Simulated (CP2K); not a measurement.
RuW in CP2K: convergence with eps eigval

Crystal: RuW.

```
CELL_PARAMETERS angstrom
2.76681 0.00000 0.00000
-1.38340 2.39613 0.00000
0.00000 0.00000 4.46224
ATOMIC_POSITIONS crystal
W 0.66001 0.30997 0.99858
Ru 0.96685 0.98367 0.48723
```

The cell comes from a database or a generator and needn't be the stable form of this composition.

The cell isn't the ideal one: atoms moved at random, drawn with an rms of 0.1 Å.

```yaml
Program: CP2K 2026.2
Task: single point
Functional: PBEsol
Potentials_or_basis: POTENTIAL_UZH W GTH-PBE-q14, Ru GTH-PBE-q16; TZVP-MOLOPT-PBE-GTH basis
Density_cutoff: 6123 eV
k_mesh: 8 × 8 × 5
Occupations: fermi-dirac, width 0.0259 eV
Spin: no spin polarisation
```

These are the settings of the first run; the series varies eps eigval, with any setting tied to it.

Hardware: 1 thread of Intel(R) Xeon(R) Platinum 8488C (Sapphire Rapids), with other jobs on the host.

Question: The values tried are 1.0E-2, 1.0E-3, 1.0E-4, 1.0E-5, 1.0E-6, 1.0E-8, loosest first. From which on does the pressure stay within 0.1 GPa of the tightest run that finished?

Answer: From 1.0E-4 on.

```csv
eps eigval,"energy less the tightest run, at zero smearing (meV/atom)",pressure (GPa),largest force (eV/Å),SCF cycles,CPU time (s),peak memory (GiB)
1.0E-2,182.12,-9.44,0.409,13,110,0.46
1.0E-3,37.53,-4.98,0.390,12,110,0.45
1.0E-4,3.62,-4.54,0.394,13,110,0.45
1.0E-5,0.00,-4.61,0.394,14,120,0.46
1.0E-6,0.00,-4.61,0.394,14,120,0.45
1.0E-8,0.00,-4.61,0.394,14,120,0.45
```

Against the tightest run, the energy stays within 1 meV/atom from 1.0E-5 on; the largest force stays within 0.005 eV/Å from 1.0E-3 on. The tightest run that finished is the yardstick and may itself not be fully converged.

Caveat, for the tightest run too: the potentials were made for another functional, which shifts forces and pressure; the basis of atomic orbitals isn't converged, which shifts pressures, moduli and gaps. Spin-orbit coupling is left out, which matters for the levels of W.
